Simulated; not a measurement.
**W: structure types compared**

Which of 2 starting structures gives the lowest energy for W? Each is relaxed alike.

Program: an electronic-structure code. Level of theory: DFT PBEsol, scalar-relativistic, plane waves, PAW. These are calculated values, not measurements.

### 1 The starting structure

Symmetry: Im-3m, No. 229, cubic system. Conventional cell: a = 3.170 Å, b = 3.170 Å, c = 3.170 Å, α = 90.00°, β = 90.00°, γ = 90.00°. W (site symmetry m-3m) has 8 W at 2.75 Å as nearest neighbours.

Structure file:

```
W
1.0
    -1.58516    1.58516    1.58516
     1.58516   -1.58516    1.58516
     1.58516    1.58516   -1.58516
W
1
Direct
  0.00000 0.00000 0.00000
```

This is candidate A: structure listed in a database for this formula (Im-3m, No. 229).

### 2 A first look at the start (candidate A)

File input.yaml:

```yaml
crystal:
  lattice:
    - [-1.5851577801, 1.5851577801, 1.5851577801]
    - [1.5851577801, -1.5851577801, 1.5851577801]
    - [1.5851577801, 1.5851577801, -1.5851577801]
  atoms:
    - { symbol: W, position: [0.0, 0.0, 0.0] }
basis:
  ecutwfc: 420
kpoints:
  mp_grid: { grid: [8, 8, 8] }
hamiltonian:
  xc: pbesol
scf:
  occupations: { method: gaussian, width: 0.1 }
  lower_state_search: "off"
output:
  forces: true
  stress: true
  eigenvalues: true
```

What it wrote (excerpt; [...] marks lines left out):

```text
[...]
SCF converged after 6 iterations
Free energy (F): -10256.562500 eV
[...]
E sigma→0 (E₀):  -10256.562499 eV
Entropy (-TS):   -0.000002 eV (-0.002 meV/atom)
Fermi energy:    22.094290 eV
[...]
--- Forces (eV/Å), atoms counted from 1 ---
  atom   1  W     -0.00000000     0.00000000    -0.00000000
[...]
--- Stress (GPa, compression-positive) ---
       -4.384914      -0.000000       0.000000
        0.000000      -4.384914       0.000000
       -0.000000       0.000000      -4.384914
  P = ⅓ Tr σ = -4.3849 GPa (-43.849 kbar)
--- Band table (eV; the first three rows and the last of 29) ---
  k-point 0: bands = ["-51.7675", "-15.3652", "-15.3652", "-15.3652", "12.7063", "21.0880", "21.0880", "21.0880", "24.5312", "24.5312", "36.8305"]
[...]
```

It took 0.54 s on 1 thread of an Arm CPU, shared host; peak memory 0.25 GiB.

From the probe: pressure -4.4 GPa, largest force 0.00 eV/Å, gap on this mesh none (metal). Stress or forces are large, so a loose relaxation on a coarse mesh comes first.

### 3 Coarse relaxation (candidate A)

input.yaml: that of step 2 with these lines changed.

```diff
@@ -20 +20,6 @@
   eigenvalues: true
+relax:
+  adjacent_minimum: "off"
+  f_tol: 0.04
+  max_steps: 70
+  cell: { stress_tol: 0.4 }
```

What it wrote:

```text
Warning: RAYON_NUM_THREADS=1 ignored (pool sized by the plan → 1); use --threads N
Engine: dft, aarch64-unknown-linux-gnu
Pseudopotentials: kind: paw
Pseudopotential: W, paw, valence charge 14, recommended cutoff 420 eV (normal), W.paw
Functional definition: PBEsol
  exchange = pbesol_x
  correlation = pbesol_c
Crystal: 1 atoms, lattice volume = 15.932 Å³
Basis set: ecut = 420 eV, 321 PW (Γ), exchange–correlation on 40×40×40 points (8 copies of the dense FFT grid, shifted against one another)
Bands: 11, of which v1, the nominal top of the filled ones, is band 7 counted from 1 (6 counted from 0)
Symmetry: 48 space group operations
Space group: Im-3m (ITA 229), of the structure as read, at distance tolerance 2.5e-5 Å
k-points: 29 of 512
Non-local potential: W, projectors of the file, l = 0: 3, l = 1: 2, l = 2: 2, l = 3: 1
PAW form: soft (Blöchl's): semilocal exchange-correlation on the pseudo side does not see the compensation charge
PAW frozen core: W, regenerated for the run's functional, and the local potential with it (the file was generated under x = pbe(κ = 0.804, μ = 0.2195149727645171), c = pbe(β = 0.06672455060314922))
PAW one-centre angular grid: W, 590 points (default); XC on 64 Gauss nodes
Initial density: superposition of atomic densities (neutral atoms: chi_scale 0, normalization atom), corrected by the library's trained network
Initial wavefunctions: pseudopotential atomic-orbital guess
Functional: x = pbesol(κ = 0.804, μ = 0.12345679012345678), c = pbesol(β = 0.046)
SCF iter   1: F=—  HF=-10256.562675 eV  |F-HF|=—  |Δ(HF+E_count)|=         —  Δρ=2.18e-3  dr2=1.45e-4  ethr=1.77e-3  ⟨swp⟩=5.0  Hψ=1699  notcnv=0
preconditioner: auto → none  [insulator: Δε(μ)=0.567 eV  Ē_g=9.013 eV  σ=0.100 eV  W_gap=1.00  n_scr=0 (ndim 8)  ℏωp=22.8 eV  f_vac=0.000  D(μ)=0.00/eV (n_scr^D=0)  ε∞_Penn≈7.4]
SCF iter   2: F=—  HF=-10256.562476 eV  |F-HF|=—  |Δ(HF+E_count)|=   1.99e-4  Δρ=1.14e-3  dr2=4.27e-5  ethr=1.04e-6  ⟨swp⟩=2.2  Hψ=708  notcnv=0
SCF iter   3: F=—  HF=-10256.562506 eV  |F-HF|=—  |Δ(HF+E_count)|=   3.02e-5  Δρ=2.84e-4  dr2=1.14e-5  ethr=3.05e-7  ⟨swp⟩=2.0  Hψ=472  notcnv=0
SCF iter   4: F=—  HF=-10256.562501 eV  |F-HF|=—  |Δ(HF+E_count)|=   5.07e-6  Δρ=8.45e-5  dr2=9.09e-7  ethr=8.12e-8  ⟨swp⟩=3.0  Hψ=500  notcnv=0
iter 5 did not close the SCF: its close was put off for the readings that it lacked (scf_convergence_deferred on its scf_iter line)
SCF iter   5: F=-10256.562500 eV  HF=-10256.562500 eV  |F-HF|=7.46e-11  |Δ(HF+E_count)|=   4.32e-7  Δρ=6.29e-6  dr2=2.04e-9  ethr=6.49e-9  ⟨swp⟩=2.0  Hψ=476  notcnv=0
SCF iter   6: F=-10256.562500 eV  HF=-10256.562500 eV  |F-HF|=1.09e-10  |Δ(HF+E_count)|=   1.14e-9  Δρ=1.10e-6  dr2=1.27e-10  ethr=1.46e-11  ⟨swp⟩=1.9  Hψ=1029  notcnv=0
SCF 1 converged in 6 iterations: F = -10256.562500 eV  dr2 = 1.27e-10
relax step   1: F+E_penalty+E_count = -10256.56250034 eV  Δ(F+E_penalty+E_count) = +0.000e0 eV  max|allowed force component| = 0.000e0 eV/Å  Δτ_max = 0.0000 Å  P = -4.385 GPa  Ω = 15.932 Å³  (6 SCF iters, dr2 threshold 1.00e-7 eV, accepted)
Crystal: 1 atoms, lattice volume = 15.105 Å³
Initial density: handed on by an earlier stage of this run
Initial wavefunctions: those handed on with the density
iter 1 solved again at ethr=9.56e-7 eV; its pass at ethr=3.10e-3 eV (dr2=1.34e-4 eV) is discarded
SCF iter   1: F=—  HF=-10256.539709 eV  |F-HF|=—  |Δ(HF+E_count)|=         —  Δρ=1.99e-3  dr2=1.45e-4  ethr=9.56e-7  ⟨swp⟩=2.0  Hψ=2412  notcnv=0
preconditioner: auto → none  [insulator: Δε(μ)=0.577 eV  Ē_g=9.524 eV  σ=0.100 eV  W_gap=1.00  n_scr=0 (ndim 8)  ℏωp=23.4 eV  f_vac=0.000  D(μ)=0.00/eV (n_scr^D=0)  ε∞_Penn≈7.0]
SCF iter   2: F=—  HF=-10256.539816 eV  |F-HF|=—  |Δ(HF+E_count)|=   1.07e-4  Δρ=9.86e-4  dr2=3.37e-5  ethr=9.56e-7  ⟨swp⟩=1.4  Hψ=331  notcnv=0
SCF iter   3: F=—  HF=-10256.539859 eV  |F-HF|=—  |Δ(HF+E_count)|=   4.35e-5  Δρ=8.35e-5  dr2=6.37e-7  ethr=2.41e-7  ⟨swp⟩=2.0  Hψ=348  notcnv=0
SCF iter   4: F=-10256.539859 eV  HF=-10256.539859 eV  |F-HF|=2.13e-9  |Δ(HF+E_count)|=   1.34e-7  Δρ=1.52e-5  dr2=8.61e-9  ethr=7.14e-10  ⟨swp⟩=6.0  Hψ=1629  notcnv=0
SCF 2 converged in 4 iterations: F = -10256.539859 eV  dr2 = 8.61e-9
relax step   2: F+E_penalty+E_count = -10256.53985917 eV  Δ(F+E_penalty+E_count) = +2.264e-2 eV  max|allowed force component| = 0.000e0 eV/Å  Δτ_max = 0.0000 Å  P = +14.134 GPa  Ω = 15.105 Å³  energy of the carried Pulay correction = +3.252e-4 eV  (4 SCF iters, dr2 threshold 1.00e-7 eV, rejected (line search))
Crystal: 1 atoms, lattice volume = 15.728 Å³
iter 1 solved again at ethr=6.84e-7 eV; its pass at ethr=3.10e-3 eV (dr2=9.58e-5 eV) is discarded
SCF iter   1: F=—  HF=-10256.565494 eV  |F-HF|=—  |Δ(HF+E_count)|=         —  Δρ=1.50e-3  dr2=8.88e-5  ethr=6.84e-7  ⟨swp⟩=2.2  Hψ=2370  notcnv=0
preconditioner: auto → none  [insulator: Δε(μ)=0.569 eV  Ē_g=9.136 eV  σ=0.100 eV  W_gap=1.00  n_scr=0 (ndim 8)  ℏωp=22.9 eV  f_vac=0.000  D(μ)=0.00/eV (n_scr^D=0)  ε∞_Penn≈7.3]
SCF iter   2: F=—  HF=-10256.565556 eV  |F-HF|=—  |Δ(HF+E_count)|=   6.27e-5  Δρ=7.44e-4  dr2=2.05e-5  ethr=6.35e-7  ⟨swp⟩=1.2  Hψ=324  notcnv=0
SCF iter   3: F=—  HF=-10256.565582 eV  |F-HF|=—  |Δ(HF+E_count)|=   2.56e-5  Δρ=7.30e-5  dr2=5.33e-7  ethr=1.47e-7  ⟨swp⟩=2.0  Hψ=348  notcnv=0
SCF iter   4: F=—  HF=-10256.565583 eV  |F-HF|=—  |Δ(HF+E_count)|=   1.43e-6  Δρ=1.10e-5  dr2=5.03e-9  ethr=3.81e-9  ⟨swp⟩=2.0  Hψ=480  notcnv=0
SCF iter   5: F=-10256.565583 eV  HF=-10256.565583 eV  |F-HF|=5.64e-11  |Δ(HF+E_count)|=  2.44e-10  Δρ=8.71e-7  dr2=4.84e-11  ethr=4.57e-12  ⟨swp⟩=4.8  Hψ=1084  notcnv=0
SCF 3 converged in 5 iterations: F = -10256.565583 eV  dr2 = 4.84e-11
relax step   3: F+E_penalty+E_count = -10256.56558339 eV  Δ(F+E_penalty+E_count) = -3.083e-3 eV  max|allowed force component| = 0.000e0 eV/Å  Δτ_max = 0.0000 Å  P = -0.286 GPa  Ω = 15.728 Å³  energy of the carried Pulay correction = +7.860e-5 eV  (5 SCF iters, accepted)
Initial wavefunctions: pseudopotential atomic-orbital guess (no wavefunctions were taken with the density)
iter 1 solved again at ethr=5.17e-8 eV; its pass at ethr=3.10e-3 eV (dr2=7.24e-6 eV) is discarded
SCF iter   1: F=—  HF=-10256.565500 eV  |F-HF|=—  |Δ(HF+E_count)|=         —  Δρ=3.74e-5  dr2=3.20e-8  ethr=5.17e-8  ⟨swp⟩=3.0  Hψ=2607  notcnv=0
preconditioner: auto → none  [insulator: Δε(μ)=0.569 eV  Ē_g=9.135 eV  σ=0.100 eV  W_gap=1.00  n_scr=0 (ndim 8)  ℏωp=22.9 eV  f_vac=0.000  D(μ)=0.00/eV (n_scr^D=0)  ε∞_Penn≈7.3]
SCF iter   2: F=—  HF=-10256.565501 eV  |F-HF|=—  |Δ(HF+E_count)|=   8.49e-7  Δρ=1.79e-5  dr2=6.58e-9  ethr=2.28e-10  ⟨swp⟩=2.3  Hψ=490  notcnv=0
SCF iter   3: F=-10256.565501 eV  HF=-10256.565501 eV  |F-HF|=9.09e-12  |Δ(HF+E_count)|=  7.11e-10  Δρ=1.31e-6  dr2=5.91e-11  ethr=4.57e-12  ⟨swp⟩=3.6  Hψ=1357  notcnv=0
SCF 4 converged in 3 iterations: F = -10256.565501 eV  dr2 = 5.91e-11
relax step   4: F+E_penalty+E_count = -10256.56550072 eV  Δ(F+E_penalty+E_count) = +8.267e-5 eV  max|allowed force component| = 0.000e0 eV/Å  Δτ_max = 0.0000 Å  P = -0.285 GPa  Ω = 15.728 Å³  stress off target by 2.85e-1 GPa  SCF on the basis re-selected at this cell (its energy is not comparable with the rows above)  (3 SCF iters)
basis re-selected at this cell: Δ(F+E_penalty+E_count) = +8.267e-5 eV, ΔP = +0.001 GPa vs the last step (what re-selecting the basis moved, of the pressure what is left beyond the Pulay correction that the steps carried, after the strain that the cell walked since its last selection, with what the two solves' SCF thresholds leave and, on support functions, any second-order correction that the steps lacked; it is no measure of the basis error at this ecutwfc). This SCF's stress stands 2.85e-1 GPa from its target on what of the cell is left free (relax.cell.stress_tol is 4.00e-1 GPa) and its largest allowed force component is 0.00e0 eV/Å (relax.f_tol is 4.00e-2 eV/Å): within both
SCF converged after 3 iterations
Free energy (F): -10256.565501 eV
Harris-Foulkes:  -10256.565501 eV  (|F-HF|=9.09e-12)
Internal energy: -10256.565499 eV  (E = F + TS)
E sigma→0 (E₀):  -10256.565500 eV
Entropy (-TS):   -0.000002 eV (-0.002 meV/atom)
Fermi energy:    22.414854 eV
--- Per-component energies (eV) ---
  E_band       = -80.859016
  E_kinetic    = 450.649090
  E_local      = -595.669618  (includes V_loc(G=0)·N_el)
  E_nonlocal   = 2.967614
  E_hartree    = 213.599289
  E_xc         = -265.405940
  E_vxc        = -238.870509  (∫ρ·V_xc dr)
  E_paw        = -8436.063075  (= ΣΔE_a)
  E_vpaw       = -127.133973  (= ΣTr[D̂ρ^β])
  E_aug_tail   = -0.000059  (compensation charges beyond the density's cutoff)
  E_ewald      = -1626.864591
  E_core_change = 0.221792  (= ΣΔE_core)
  E_smearing   = -0.000002  (= −TS)
  E_closure    = -0.000000  (closes the sum)
  Σ components = -10256.565501   (vs F -10256.565501, Δ=0.00e0)
--- Forces (eV/Å), atoms counted from 1 ---
  atom   1  W      0.00000000    -0.00000000     0.00000000
  max |Σ_I F_I| component: 1.62e-31 eV/Å
--- Stress (GPa, compression-positive) ---
       -0.285036      -0.000000       0.000000
        0.000000      -0.285036      -0.000000
        0.000000      -0.000000      -0.285036
  P = ⅓ Tr σ = -0.2850 GPa (-2.850 kbar)
--- Band table (eV; the first three rows and the last of 29) ---
  k-point 0: bands = ["-51.4232", "-15.0013", "-15.0013", "-15.0013", "12.9644", "21.3942", "21.3942", "21.3942", "24.8901", "24.8901", "37.1896"]
  k-point 1: bands = ["-51.4028", "-15.2105", "-15.0666", "-15.0024", "13.7030", "20.9635", "21.2485", "22.1291", "24.3457", "24.9096", "37.7368"]
  k-point 2: bands = ["-51.3533", "-15.6939", "-15.2213", "-15.0051", "15.3998", "20.0689", "20.7755", "24.2013", "24.2708", "25.0914", "37.4390"]
  k-point 28: bands = ["-51.1787", "-15.9313", "-15.9313", "-15.9313", "16.7307", "16.7307", "27.8761", "27.8761", "27.8761", "30.9624", "30.9624"]
--- Relaxed structure (3 steps of the walk, 2 accepted, 1 SCFs on fresh bases) ---
  F+E_penalty+E_count = -10256.56550072 eV   max|allowed force component| = 0.000e0 eV/Å   (the final SCF, on the basis selected at the relaxed cell)
  cell:  # Å, volume = 15.7282 Å³
    - [-1.5783611717471513, 1.5783611717471513, 1.5783611717471513]
    - [1.5783611717471513, -1.5783611717471513, 1.5783611717471513]
    - [1.5783611717471513, 1.5783611717471513, -1.5783611717471513]
  atoms:
    - { symbol: W, position: [0.0, 0.0, 0.0] }
```

Run time: 1.9 s. Hardware: 1 thread of an Arm CPU, shared host; peak memory 0.26 GiB.

Relaxation path:

| step | energy from step 1 (eV/cell) | largest force component (eV/Å) | pressure (GPa) | volume (Å³) |
| --- | --- | --- | --- | --- |
| 1 | 0.0000 | 0.0000 | -4.38 | 15.93 |
| 2 | 0.0226 | 0.0000 | 14.13 | 15.10 |
| 3 | -0.0031 | 0.0000 | -0.29 | 15.73 |
| 4 | -0.0030 | 0.0000 | -0.29 | 15.73 |

Step 1 is the start. Step 4 repeats the geometry before it on a plane-wave basis chosen anew for that cell, so its energy need not be comparable with the rows above. The walk judges its steps with a correction for the finite basis (Pulay term) that this column leaves out, so accepted steps can climb here and lower ones be refused.

Lengths and angles in the start's conventional setting:

|  | before | after | change |
| --- | --- | --- | --- |
| a (Å) | 3.170 | 3.157 | -0.4 % |
| b (Å) | 3.170 | 3.157 | -0.4 % |
| c (Å) | 3.170 | 3.157 | -0.4 % |
| volume (Å³/atom) | 15.93 | 15.73 | -1.3 % |
| shortest distance (Å) | 2.746 | 2.734 | -0.4 % |
| space group (0.01 Å) | Im-3m | Im-3m | same |

The run keeps the 48 symmetry operations of the start, so it could not have lowered the symmetry.

(Continued in part 2 of 4.)
